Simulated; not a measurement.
# B3Ru2: a closer look at a trial structure, part 3 of 3

The task, for B3Ru2: compute bands, density of states and charges, tighten the relaxation and test it by its phonons.

DFT PBE, scalar-relativistic, plane waves, PAW.

**6. Phonon dispersion**

input.yaml reads:

```yaml
crystal:
  lattice:
    - [2.91780608, 0.0, 0.0]
    - [-1.45890304, 2.5268941886, 0.0]
    - [0.0, 0.0, 12.8271964428]
  atoms:
    - { symbol: B, position: [0.3333333333, 0.6666666667, 0.9695984004] }
    - { symbol: B, position: [0.6666666667, 0.3333333333, 0.4695984004] }
    - { symbol: B, position: [0.3333333333, 0.6666666667, 0.5304015996] }
    - { symbol: B, position: [0.6666666667, 0.3333333333, 0.0304015996] }
    - { symbol: B, position: [0.3333333333, 0.6666666667, 0.75] }
    - { symbol: B, position: [0.6666666667, 0.3333333333, 0.25] }
    - { symbol: Ru, position: [0.3333333333, 0.6666666667, 0.1399313054] }
    - { symbol: Ru, position: [0.6666666667, 0.3333333333, 0.6399313054] }
    - { symbol: Ru, position: [0.3333333333, 0.6666666667, 0.3600686946] }
    - { symbol: Ru, position: [0.6666666667, 0.3333333333, 0.8600686946] }
basis:
  ecutwfc: 420
kpoints:
  mp_grid: { grid: [12, 12, 4] }
hamiltonian:
  xc: pbe
scf:
  occupations: { method: fermi_dirac, width: 0.15 }
output:
  eigenvalues: true
phonons:
  method: dfpt
  eigenvectors: true
  qmesh: [3, 3, 1]
  temperatures: { t_max: 1000, t_step: 100 }
  qpath:
    path:
      - [[0.0, 0.0, 0.0], [0.5, 0.0, 0.0], [0.33333333, 0.33333333, 0.0], [0.0, 0.0, 0.0], [0.0, 0.0, 0.5], [0.5, 0.0, 0.5], [0.33333333, 0.33333333, 0.5], [0.0, 0.0, 0.5]]
      - [[0.5, 0.0, 0.5], [0.5, 0.0, 0.0]]
      - [[0.33333333, 0.33333333, 0.5], [0.33333333, 0.33333333, 0.0]]
    npoints: 8
```

The run is started by

```sh
> dft run input.yaml --threads 1 --pin off --max-ram 2560MiB --backend cpu --events-out ev --progress --plain --runs-dir out
```

What it wrote:

```text
Warning: RAYON_NUM_THREADS=1 ignored (pool sized by the plan → 1); use --threads N
band count auto-derived: 52 (N_el = 82.0; filled up to band 41; 51 by the electrons, moments and atoms)
Engine: dft, x86_64-unknown-linux-gnu
Pseudopotentials: kind: paw
Pseudopotential: B, paw, valence charge 3, recommended cutoff 420 eV (normal), B.paw
Pseudopotential: Ru, paw, valence charge 16, recommended cutoff 420 eV (normal), Ru.paw
Functional definition: PBE
  parameter kappa = 0.804
  parameter beta = 0.06672455060314922
  exchange = pbe_x(kappa = kappa, mu = beta*pi^2/3)
  correlation = pbe_c(beta = beta)
Crystal: 10 atoms, lattice volume = 94.575 Å³
Basis set: ecut = 420 eV, 1831 PW (Γ), exchange–correlation on 40×40×180 points (8 copies of the dense FFT grid, shifted against one another)
Bands: 52, of which v1, the nominal top of the filled ones, is band 41 counted from 1 (40 counted from 0)
Symmetry: 24 space group operations
k-points: 57 of 576
Non-local potential: B, projectors of the file, l = 0: 2, l = 1: 2, l = 2: 1
Non-local potential: Ru, projectors of the file, l = 0: 3, l = 1: 2, l = 2: 2, l = 3: 1
PAW form: soft (Blöchl's): semilocal exchange-correlation on the pseudo side does not see the compensation charge
PAW one-centre angular grid: B, 110 points (default); XC on 64 Gauss nodes
PAW one-centre angular grid: Ru, 590 points (default); XC on 64 Gauss nodes
Initial density: superposition of atomic densities (neutral atoms: chi_scale 0, normalization atom), corrected by the library's trained network
Initial wavefunctions: pseudopotential atomic-orbital guess
Functional: x = pbe(κ = 0.804, μ = 0.2195149727645171), c = pbe(β = 0.06672455060314922)
SCF iter   1: F=—  HF=-24453.638561 eV  |F-HF|=—  |Δ(HF+E_count)|=         —  Δρ=8.66e-3  dr2=1.94e-2  ethr=1.77e-3  ⟨swp⟩=5.5  Hψ=10833  notcnv=0  defer=12
preconditioner: auto → Kerker (q_TF=auto, 2.664 Å⁻¹)  [metal: Δε(μ)=0.060 eV  Ē_g=7.961 eV  σ=0.150 eV  W_gap=0.10  n_scr=28 (ndim 8)  ℏωp=27.0 eV  f_vac=0.000  D(μ)=2.51/eV (n_scr^D=8)]
SCF iter   2: F=—  HF=-24453.639981 eV  |F-HF|=—  |Δ(HF+E_count)|=   1.42e-3  Δρ=4.63e-3  dr2=5.76e-3  ethr=2.37e-5  ⟨swp⟩=1.6  Hψ=3850  notcnv=0  defer=1
SCF iter   3: F=—  HF=-24453.641368 eV  |F-HF|=—  |Δ(HF+E_count)|=   1.39e-3  Δρ=5.70e-4  dr2=1.20e-4  ethr=7.03e-6  ⟨swp⟩=2.6  Hψ=5488  notcnv=0  defer=1
SCF iter   4: F=—  HF=-24453.641385 eV  |F-HF|=—  |Δ(HF+E_count)|=   1.65e-5  Δρ=9.01e-5  dr2=7.96e-6  ethr=1.46e-7  ⟨swp⟩=2.1  Hψ=5322  notcnv=0  defer=1
SCF iter   5: F=—  HF=-24453.641384 eV  |F-HF|=—  |Δ(HF+E_count)|=   3.46e-7  Δρ=2.75e-5  dr2=9.64e-7  ethr=9.70e-9  ⟨swp⟩=2.6  Hψ=4268  notcnv=0  defer=1
SCF iter   6: F=—  HF=-24453.641386 eV  |F-HF|=—  |Δ(HF+E_count)|=   1.65e-6  Δρ=5.75e-6  dr2=2.44e-8  ethr=1.18e-9  ⟨swp⟩=2.2  Hψ=4204  notcnv=0  defer=1
SCF iter   7: F=—  HF=-24453.641386 eV  |F-HF|=—  |Δ(HF+E_count)|=   1.04e-9  Δρ=1.75e-6  dr2=3.19e-9  ethr=2.97e-11  ⟨swp⟩=2.0  Hψ=5324  notcnv=0  defer=1
SCF iter   8: F=—  HF=-24453.641386 eV  |F-HF|=—  |Δ(HF+E_count)|=  2.73e-10  Δρ=5.47e-7  dr2=1.62e-10  ethr=3.89e-12  ⟨swp⟩=2.4  Hψ=4979  notcnv=0  defer=1
SCF iter   9: F=—  HF=-24453.641386 eV  |F-HF|=—  |Δ(HF+E_count)|=  1.46e-11  Δρ=1.23e-7  dr2=1.87e-11  ethr=1.00e-12  ⟨swp⟩=1.0  Hψ=2963  notcnv=0  defer=1
SCF iter  10: F=-24453.641386 eV  HF=-24453.641386 eV  |F-HF|=7.28e-12  |Δ(HF+E_count)|=    0.00e0  Δρ=4.54e-8  dr2=2.28e-12  ethr=1.00e-12  ⟨swp⟩=5.2  Hψ=11686  notcnv=0
SCF 1 converged in 10 iterations: F = -24453.641386 eV  dr2 = 2.28e-12
phonons: the bands overlap, so this run is a metal and interpolates without the dipole-dipole term. If the crystal is really an insulator or semiconductor, its LO-TO splitting is missing
NSCF: frozen V_eff on 57 k-points
NSCF: frozen V_eff on 164 k-points
DFPT response loops at q = (0, 0, 0) (fractional): preconditioner auto → Kerker (q_TF=auto, 2.664 Å⁻¹) (partly filled bands, converged f_vac=0.000); β = 1.00, the filter's whole step (`scf.mixing.beta` (0.50) is not read by the response loops under this deck's `scf.mixing.preconditioner`; to damp them name `kerker` or `kerker_dos`, under which they read `scf.mixing.beta`, and type it under 1.00, their step now; both keys bind the ground state too); Broyden in place of MSR1
NSCF: frozen V_eff on 624 k-points
NSCF: frozen V_eff on 624 k-points
DFPT response loops at q = (0, 0.3333333333333333, 0) (fractional): mixed as the last ones told, above
phonons.qmesh, q = [0.0000, 0.3333, 0.0000]: its response loops start from zero, take more passes and end by a threshold: the memory limit or budget leaves too little room for the subspace of the ground state's own states beside the solves, or none could be made (phonons.method)
NSCF: frozen V_eff on 600 k-points
DFPT response loops at q = (0.3333333333333333, 0.3333333333333333, 0) (fractional): mixed as the last ones told, above
phonons.qmesh, q = [0.3333, 0.3333, 0.0000]: its response loops start from zero, take more passes and end by a threshold: the memory limit or budget leaves too little room for the subspace of the ground state's own states beside the solves, or none could be made (phonons.method)
```

Wall time 48 min (1 thread of Intel Xeon 6975P-C (Granite Rapids), shared host).

Time ran out before the run ended; nothing from it is used below.

**7. Linear response at Γ**

Edit input.yaml of step 6 so:

```diff
@@ -29,9 +29 @@
   eigenvectors: true
-  qmesh: [3, 3, 1]
-  temperatures: { t_max: 1000, t_step: 100 }
-  qpath:
-    path:
-      - [[0.0, 0.0, 0.0], [0.5, 0.0, 0.0], [0.33333333, 0.33333333, 0.0], [0.0, 0.0, 0.0], [0.0, 0.0, 0.5], [0.5, 0.0, 0.5], [0.33333333, 0.33333333, 0.5], [0.0, 0.0, 0.5]]
-      - [[0.5, 0.0, 0.5], [0.5, 0.0, 0.0]]
-      - [[0.33333333, 0.33333333, 0.5], [0.33333333, 0.33333333, 0.0]]
-    npoints: 8
```

The run is started by

```sh
> dft run input.yaml --threads 1 --pin off --max-ram 2560MiB --backend cpu --events-out ev --progress --plain --runs-dir out
```

What it wrote:

```text
Warning: RAYON_NUM_THREADS=1 ignored (pool sized by the plan → 1); use --threads N
band count auto-derived: 52 (N_el = 82.0; filled up to band 41; 51 by the electrons, moments and atoms)
[... 9 set-up lines as earlier in the session ...]
Crystal: 10 atoms, lattice volume = 94.575 Å³
Basis set: ecut = 420 eV, 1831 PW (Γ), exchange–correlation on 40×40×180 points (8 copies of the dense FFT grid, shifted against one another)
Bands: 52, of which v1, the nominal top of the filled ones, is band 41 counted from 1 (40 counted from 0)
[... 1 set-up line as earlier in the session ...]
k-points: 164 of 576 (irreducible under 2 space group operations, time reversal used)
[... 8 set-up lines as earlier in the session ...]
SCF iter   1: F=—  HF=-24453.638550 eV  |F-HF|=—  |Δ(HF+E_count)|=         —  Δρ=8.66e-3  dr2=1.94e-2  ethr=1.77e-3  ⟨swp⟩=5.5  Hψ=31207  notcnv=0  defer=37
preconditioner: auto → Kerker (q_TF=auto, 2.664 Å⁻¹)  [metal: Δε(μ)=0.060 eV  Ē_g=7.961 eV  σ=0.150 eV  W_gap=0.10  n_scr=28 (ndim 8)  ℏωp=27.0 eV  f_vac=0.000  D(μ)=2.51/eV (n_scr^D=8)]
SCF iter   2: F=—  HF=-24453.639981 eV  |F-HF|=—  |Δ(HF+E_count)|=   1.43e-3  Δρ=4.63e-3  dr2=5.76e-3  ethr=2.37e-5  ⟨swp⟩=1.7  Hψ=11058  notcnv=0  defer=2
SCF iter   3: F=—  HF=-24453.641370 eV  |F-HF|=—  |Δ(HF+E_count)|=   1.39e-3  Δρ=5.69e-4  dr2=1.20e-4  ethr=7.03e-6  ⟨swp⟩=2.6  Hψ=15613  notcnv=0  defer=2
SCF iter   4: F=—  HF=-24453.641386 eV  |F-HF|=—  |Δ(HF+E_count)|=   1.60e-5  Δρ=8.97e-5  dr2=7.89e-6  ethr=1.46e-7  ⟨swp⟩=2.1  Hψ=15251  notcnv=0  defer=2
SCF iter   5: F=—  HF=-24453.641387 eV  |F-HF|=—  |Δ(HF+E_count)|=   1.21e-6  Δρ=2.73e-5  dr2=9.51e-7  ethr=9.63e-9  ⟨swp⟩=2.6  Hψ=12508  notcnv=0  defer=2
SCF iter   6: F=—  HF=-24453.641386 eV  |F-HF|=—  |Δ(HF+E_count)|=   8.34e-7  Δρ=5.69e-6  dr2=2.39e-8  ethr=1.16e-9  ⟨swp⟩=2.2  Hψ=12085  notcnv=0  defer=2
SCF iter   7: F=—  HF=-24453.641386 eV  |F-HF|=—  |Δ(HF+E_count)|=   1.01e-9  Δρ=1.70e-6  dr2=3.05e-9  ethr=2.92e-11  ⟨swp⟩=2.0  Hψ=15160  notcnv=0  defer=2
SCF iter   8: F=—  HF=-24453.641386 eV  |F-HF|=—  |Δ(HF+E_count)|=  2.51e-10  Δρ=5.41e-7  dr2=1.60e-10  ethr=3.72e-12  ⟨swp⟩=2.5  Hψ=14489  notcnv=0  defer=2
SCF iter   9: F=—  HF=-24453.641386 eV  |F-HF|=—  |Δ(HF+E_count)|=  7.28e-12  Δρ=1.24e-7  dr2=1.89e-11  ethr=1.00e-12  ⟨swp⟩=1.0  Hψ=8526  notcnv=0  defer=2
SCF iter  10: F=-24453.641386 eV  HF=-24453.641386 eV  |F-HF|=3.64e-12  |Δ(HF+E_count)|=    0.00e0  Δρ=4.51e-8  dr2=2.27e-12  ethr=1.00e-12  ⟨swp⟩=5.1  Hψ=33597  notcnv=0
SCF 1 converged in 10 iterations: F = -24453.641386 eV  dr2 = 2.27e-12
DFPT response loops at Γ: preconditioner auto → Kerker (q_TF=auto, 2.664 Å⁻¹) (partly filled bands, converged f_vac=0.000); β = 1.00, the filter's whole step (`scf.mixing.beta` (0.50) is not read by the response loops under this deck's `scf.mixing.preconditioner`; to damp them name `kerker` or `kerker_dos`, under which they read `scf.mixing.beta`, and type it under 1.00, their step now; both keys bind the ground state too); Broyden in place of MSR1
the run's response loops start from zero, take more passes and end by a threshold: the memory limit or budget leaves too little room for the subspace of the ground state's own states beside the solves, or none could be made (phonons.method)
SCF converged after 10 iterations
Free energy (F): -24453.641386 eV
Harris-Foulkes:  -24453.641386 eV  (|F-HF|=3.64e-12)
Internal energy: -24453.461832 eV  (E = F + TS)
E sigma→0 (E₀):  -24453.551609 eV
Entropy (-TS):   -0.179554 eV (-17.955 meV/atom)
Fermi energy:    18.412317 eV
--- Per-component energies (eV) ---
  E_band       = -369.958920
  E_kinetic    = 2348.705588
  E_local      = -6548.827505  (includes V_loc(G=0)·N_el)
  E_nonlocal   = 1439.064242
  E_hartree    = 2240.860295
  E_xc         = -957.664434
  E_vxc        = -1189.678740  (∫ρ·V_xc dr)
  E_paw        = -14313.600588  (= ΣΔE_a)
  E_vpaw       = -900.942260  (= ΣTr[D̂ρ^β])
  E_aug_tail   = -0.000833  (compensation charges beyond the density's cutoff)
  E_ewald      = -8661.998598
  E_smearing   = -0.179554  (= −TS)
  E_closure    = 0.000000  (closes the sum)
  Σ components = -24453.641386   (vs F -24453.641386, Δ=0.00e0)
--- Band table (eV; the first three rows and the last of 164) ---
  k-point 0: bands = ["-54.9985", "-54.9982", "-54.9815", "-54.9812", "-25.3526", "-25.3401", "-25.1646", "-25.1516", "-24.7358", "-24.7358", "-24.7349", "-24.7349", "-24.7183", "-24.7183", "-24.7174", "-24.7174", "4.9171", "5.2232", "7.5813", "8.7682", "10.0426", "11.4180", "12.6097", "12.7610", "14.5451", "14.6270", "14.6270", "14.6937", "14.6937", "14.9655", "14.9655", "14.9811", "15.1947", "15.1947", "15.3769", "15.3769", "16.0614", "16.0614", "16.4137", "16.4137", "17.1913", "17.1913", "19.5264", "19.7023", "21.0856", "21.0856", "21.6331", "21.6331", "22.5576", "23.2191", "23.8024", "23.8024"]
  k-point 1: bands = ["-54.9984", "-54.9982", "-54.9815", "-54.9812", "-25.3509", "-25.3421", "-25.1626", "-25.1535", "-24.7357", "-24.7357", "-24.7350", "-24.7350", "-24.7182", "-24.7182", "-24.7175", "-24.7175", "4.9550", "5.1697", "7.7195", "8.5156", "10.3131", "11.2360", "12.6515", "12.7506", "14.6134", "14.6398", "14.6398", "14.6885", "14.6885", "14.9211", "14.9754", "14.9754", "15.1131", "15.1131", "15.4931", "15.4931", "15.9115", "15.9115", "16.5917", "16.5917", "17.1011", "17.1011", "19.5494", "19.6733", "21.1693", "21.1693", "21.5555", "21.5555", "22.6536", "23.1203", "23.8785", "23.8785"]
  k-point 2: bands = ["-54.9983", "-54.9983", "-54.9814", "-54.9814", "-25.3466", "-25.3466", "-25.1580", "-25.1580", "-24.7353", "-24.7353", "-24.7353", "-24.7353", "-24.7178", "-24.7178", "-24.7178", "-24.7178", "5.0549", "5.0549", "8.0756", "8.0756", "10.8055", "10.8055", "12.7146", "12.7146", "14.6678", "14.6678", "14.6678", "14.6678", "14.7714", "14.7714", "15.0210", "15.0210", "15.0210", "15.0210", "15.6916", "15.6916", "15.6916", "15.6916", "16.8717", "16.8717", "16.8717", "16.8717", "19.6085", "19.6085", "21.3653", "21.3653", "21.3653", "21.3653", "22.8856", "22.8856", "24.0871", "24.0871"]
  k-point 163: bands = ["-54.9559", "-54.9559", "-54.9393", "-54.9393", "-25.2839", "-25.2839", "-25.1041", "-25.1041", "-25.0438", "-25.0438", "-25.0206", "-25.0206", "-24.8997", "-24.8997", "-24.8785", "-24.8785", "8.0943", "8.0943", "10.0787", "10.0787", "11.0322", "11.0322", "11.8981", "11.8981", "12.5183", "12.5183", "12.9557", "12.9557", "13.6871", "13.6871", "13.9767", "13.9767", "15.0894", "15.0894", "15.6066", "15.6066", "15.8594", "15.8594", "17.6299", "17.6299", "19.0667", "19.0667", "19.5082", "19.5082", "19.7945", "19.7945", "21.3643", "21.3643", "22.6231", "22.6231", "23.9733", "23.9733"]
--- Phonons (Γ-DFPT): 6 representative perturbations + reference, on 164 of 576 k-points (Σ response iterations 58) ---
  k mesh reduced under 2 symmetry operations, with k and −k counted as one. Each operation leaves every solved perturbation unchanged. A smaller set is not used because it would not reduce the number of displacements times k-points to solve
  ASR residual: 4.873e-4 → 0.000e0 eV/Å²; symmetrization residual: 1.703e-5 eV/Å²
  ASR residual per site (eV/Å²): 7.96e-5 7.96e-5 7.96e-5 7.96e-5 2.61e-5 2.61e-5 4.87e-4 4.87e-4 4.87e-4 4.87e-4
  Γ frequencies (cm⁻¹): 0.00 0.00 0.00 118.93 118.93 119.50 119.50 183.28 183.28 220.14 222.34 305.03 417.69 417.69 447.61 447.61 505.76 505.76 528.89 528.89 561.29 569.38 667.43 667.43 670.26 670.26 671.25 681.76 698.64 706.24
  non-analytic LO–TO correction: not included (Born effective charges unavailable; polar crystals: no LO–TO splitting at Γ)
```

It took 12 min on 1 thread of Intel Xeon 6975P-C (Granite Rapids), shared host; peak memory 2.1 GiB.

The optical modes at Γ, the three translations left out (i: imaginary):

| cm⁻¹ | meV | modes |
| --- | --- | --- |
| 119 | 14.7 | 2 |
| 120 | 14.8 | 2 |
| 183 | 22.7 | 2 |
| 220 | 27.3 | 1 |
| 222 | 27.6 | 1 |
| 305 | 37.8 | 1 |
| 418 | 51.8 | 2 |
| 448 | 55.5 | 2 |
| 506 | 62.7 | 2 |
| 529 | 65.6 | 2 |
| 561 | 69.6 | 1 |
| 569 | 70.6 | 1 |
| 667 | 82.8 | 2 |
| 670 | 83.1 | 2 |
| 671 | 83.2 | 1 |
| 682 | 84.5 | 1 |
| 699 | 86.6 | 1 |
| 706 | 87.6 | 1 |

Displacements in the lowest optical mode (119 cm⁻¹), eigenvector over the root of the mass, scaled so that the longest move is 1. It is one member of a degenerate level, so its direction within the level is arbitrary.

| atom | x | y | z |
| --- | --- | --- | --- |
| B1 | -0.34 | -0.94 | 0.00 |
| B2 | 0.34 | 0.94 | 0.00 |
| B3 | 0.34 | 0.94 | 0.00 |
| B4 | -0.34 | -0.94 | 0.00 |
| B5 | 0.00 | 0.00 | 0.00 |
| B6 | 0.00 | 0.00 | 0.00 |
| Ru7 | -0.29 | -0.81 | 0.00 |
| Ru8 | 0.29 | 0.81 | 0.00 |
| Ru9 | 0.29 | 0.81 | 0.00 |
| Ru10 | -0.29 | -0.81 | 0.00 |

Displacements in the highest mode (706 cm⁻¹), eigenvector over the root of the mass, scaled so that the longest move is 1.

| atom | x | y | z |
| --- | --- | --- | --- |
| B1 | 0.00 | 0.00 | 1.00 |
| B2 | 0.00 | 0.00 | -1.00 |
| B3 | 0.00 | 0.00 | 1.00 |
| B4 | 0.00 | 0.00 | -1.00 |
| B5 | 0.00 | 0.00 | -0.35 |
| B6 | 0.00 | 0.00 | 0.35 |
| Ru7 | 0.00 | 0.00 | -0.01 |
| Ru8 | 0.00 | 0.00 | 0.01 |
| Ru9 | 0.00 | 0.00 | -0.01 |
| Ru10 | 0.00 | 0.00 | 0.01 |

**8. Outcome**

This closing draws on all 3 parts.

| quantity | value |
| --- | --- |
| gap | none (metal) |
| states at the Fermi level | 1.89 per eV per cell |
| Bader charges | B -0.08 to -0.05, Ru +0.09 e |
| optical modes at Γ | 119 to 706 cm⁻¹ |

In words: It comes out metallic. Of the projected weight within 0.25 eV of the Fermi level, the largest part is Ru 4d (84 %). Charge transfer between the atoms is small (Bader charges up to 0.1 e). All optical modes at Γ are real, so no distortion that keeps the cell lowers the energy to second order; that says nothing of other wave vectors. For a metal these values are sensitive to the k mesh.
